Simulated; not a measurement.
**BaSn5 (P6/mmm): relaxation of cell and ions, by script**

What cell does BaSn5 (P6/mmm) relax to? Wanted for BaSn5 (P6/mmm): a relaxation of cell and ions.

Computed with the Python package of the program. Level of theory: DFT r2SCAN, plane waves, PAW.

**Experimental background.**

From “Physical properties of single crystalline BaSn5”, 2012, arxiv:1201.5861, for a powder of BaSn5 at 300 K: lattice constant a 5.368 ± 0.004 Å; lattice constant c 7.097 ± 0.004 Å.

The results are compared with them further down.

### Step 1. The system

It takes space group P6/mmm (No. 191, hexagonal). Conventional cell: a = 5.387 Å, b = 5.387 Å, c = 7.313 Å, α = 90.00°, β = 90.00°, γ = 120.00°. Ba (site symmetry 6/mmm) has 14 Sn at 3.66 to 3.79 Å as nearest neighbours. Around Sn (site symmetry 3m) lie 4 Sn at 2.98 to 3.11 Å. Sn (site symmetry 6/mmm) is surrounded by 12 Sn at 3.45 Å and 2 Ba at 3.66 Å.

The script holds or builds the structure itself.

### Step 2. The script

basn5_vcrelax.py

```python
"""Cell relaxation of BaSn5."""

import json

import dft as az
from ase import Atoms
from ase.io import write
import numpy as np

def edges_and_angles(cell):
    cell = np.asarray(cell)
    a, b, c = np.linalg.norm(cell, axis=1)
    cosines = cell[1] @ cell[2] / (b * c), cell[0] @ cell[2] / (a * c), cell[0] @ cell[1] / (a * b)
    return (a, b, c, *np.degrees(np.arccos(cosines)))


def main() -> None:
    lattice = az.Lattice.of(
        (5.38735, 0.0, 0.0),
        (-2.69367, 4.66558, 0.0),
        (0.0, 0.0, 7.31306),
    )
    sites = [
        ("Ba", (0.0, 0.0, 0.5)),
        ("Sn", (2 / 3, 1 / 3, 0.79599)),
        ("Sn", (0.0, 0.0, 0.0)),
        ("Sn", (2 / 3, 1 / 3, 0.20401)),
        ("Sn", (1 / 3, 2 / 3, 0.20401)),
        ("Sn", (1 / 3, 2 / 3, 0.79599)),
    ]
    cell = az.Crystal(lattice=lattice)
    for symbol, position in sites:
        cell = cell.atom(symbol, position)

    # every cell quantity that the symmetry leaves free
    calculation = (
        cell.calculation()
        .kpoints(5, 5, 4)
        .occupations("gaussian", width=0.15)
        .functional("r2scan")
        .basis(19 * az.Ha)
        .relax(force_tolerance=0.005, cell=True)
    )
    res = calculation.run(threads=1, events_out="events.ndjson")
    with open("events.ndjson") as stream:
        events = [json.loads(line) for line in stream]
    steps = [e["data"] for e in events if e["event"] == "relax_step"]
    rep = res.report
    print("step   energy (eV)     max comp. (eV/A)   P (GPa)  SCF")
    for s in steps:
        print(f"{s['step']:4d} {s['lagrangian_ev']:15.5f} {s['allowed_force_max_ev_ang']:12.4f} {s['pressure_gpa']:10.3f} {s['n_scf']:5d}")

    first, last = steps[0], steps[-1]
    symbols = [site.symbol for site in res.lattice.sites]
    print(f"energy gained {first['lagrangian_ev'] - last['lagrangian_ev']:.4f} eV in {len(steps) - 1} steps")
    for label, vectors in (("before", first["cell_ang"]), ("after", res.lattice.cell_ang)):
        print(label, "a b c (A) {:.4f} {:.4f} {:.4f}  angles {:.2f} {:.2f} {:.2f}".format(*edges_and_angles(vectors)), f" V = {abs(np.linalg.det(vectors)):.3f} A^3")
    print("final stress xx yy zz (GPa, compression positive):", np.round(np.diag(rep["stress_gpa"]), 3) + 0.0)

    relaxed = Atoms(symbols, positions=[site.position_ang for site in res.lattice.sites], cell=res.lattice.cell_ang, pbc=True)
    write("relaxed.vasp", relaxed, format="vasp")

    print("relaxed fractional positions")
    for site in res.lattice.sites:
        print(f"  {site.symbol:2s}", " ".join(f"{v % 1:8.5f}" for v in np.round(site.position_frac, 5)))

    n_atoms = len(rep["lattice"]["sites"])
    print("F =", round(rep["free_energy_ev"], 4), "eV for", n_atoms, "atoms")
    print("E(sigma -> 0) =", round(rep["energy_sigma0_ev"], 4), "eV, TS =", round(rep["entropy_ts_ev"], 5), "eV")
    print("closed by", rep["closed_by"], "after", rep["n_iterations"], "iterations")


if __name__ == "__main__":
    main()
```

### Step 3. Launch

Launch:

```sh
$ python basn5_vcrelax.py
```

Output:

```text
step   energy (eV)     max comp. (eV/A)   P (GPa)  SCF
   1    -36159.15343       0.0471     -0.501     9
   2    -36159.15926       0.0121     -0.024     6
   3    -36159.15928       0.0079      0.027     6
   4    -36159.15930       0.0000     -0.000     9
   5    -36159.15926       0.0000     -0.001     5
energy gained 0.0058 eV in 4 steps
before a b c (A) 5.3873 5.3873 7.3131  angles 90.00 90.00 120.00  V = 183.815 A^3
after a b c (A) 5.3595 5.3595 7.2759  angles 90.00 90.00 120.00  V = 180.994 A^3
final stress xx yy zz (GPa, compression positive): [ 0.     0.    -0.001]
relaxed fractional positions
  Ba  0.00000  0.00000  0.50000
  Sn  0.66667  0.33333  0.79411
  Sn  0.00000  0.00000  0.00000
  Sn  0.66667  0.33333  0.20589
  Sn  0.33333  0.66667  0.20589
  Sn  0.33333  0.66667  0.79411
F = -36159.1593 eV for 6 atoms
E(sigma -> 0) = -36159.1427 eV, TS = 0.03314 eV
closed by deck_thresholds after 5 iterations
```

It took 90 s on 1 thread of Arm Neoverse V1, shared host; peak memory 1 GiB.

relaxed.vasp, as written:

```text
Ba Sn
 1.0000000000000000
     5.3594880756724752   -0.0000028718224479    0.0000000000000000
    -2.6797415507650433    4.6414542607233642    0.0000000000000000
     0.0000000000000000    0.0000000000000000    7.2759067768754955
 Ba  Sn
   1   5
Cartesian
 -0.0000000000000000  0.0000000000000000  3.6379533884377477
  2.6797448668599690  1.5471495056928226  5.7778690094633580
 -0.0000000000000000  0.0000000000000000  0.0000000000000000
  2.6797448668599690  1.5471495056928226  1.4980377674121370
  0.0000016580474629  3.0943018832080931  1.4980377674121370
  0.0000016580474629  3.0943018832080931  5.7778690094633580
```

Lines on the test bed's own set-up are left out of the output.

A comment line of the script is reworded here; the code is as run.

### Step 4. The run's own record

The report of the run holds:

| item | value |
| --- | --- |
| SCF cycles in all | 35 |
| k-points solved | 15 |
| plane waves | 4803 |
| bands | 48 |
| valence electrons | 80 |
| free energy (eV) | -36159.15926 |
| Fermi level (eV) | 10.330 |
| lowest empty less highest filled level on the mesh, by band count (eV) | -2.099 |
| pressure (GPa; positive when compressed) | 0.00 |

### Step 5. The relaxation, step by step

The steps of the relaxation:

| step | E - E(step 1) (eV/cell) | largest force component (eV/Å) | pressure (GPa) | volume (Å³) |
| --- | --- | --- | --- | --- |
| 1 | 0.0000 | 0.0471 | -0.50 | 183.81 |
| 2 | -0.0058 | 0.0121 | -0.02 | 181.02 |
| 3 | -0.0059 | 0.0079 | 0.03 | 180.93 |
| 4 | -0.0059 | 0.0000 | 0.00 | 180.99 |
| 5 | -0.0058 | 0.0000 | 0.00 | 180.99 |

Step 1 is the start. Step 5 repeats the geometry before it on a plane-wave basis chosen anew for that cell, so its energy need not be comparable with the rows above.

|  | before | after | change |
| --- | --- | --- | --- |
| a (Å) | 5.387 | 5.359 | -0.5 % |
| b (Å) | 5.387 | 5.359 | -0.5 % |
| c (Å) | 7.313 | 7.276 | -0.5 % |
| volume (Å³/atom) | 30.64 | 30.17 | -1.5 % |
| shortest distance (Å) | 2.984 | 2.996 | +0.4 % |
| space group (0.01 Å) | P6/mmm | P6/mmm | same |

Forces and stress were held to the start's 24 operations: a distortion of lower symmetry was not tested.

[end of part 1 of 2]
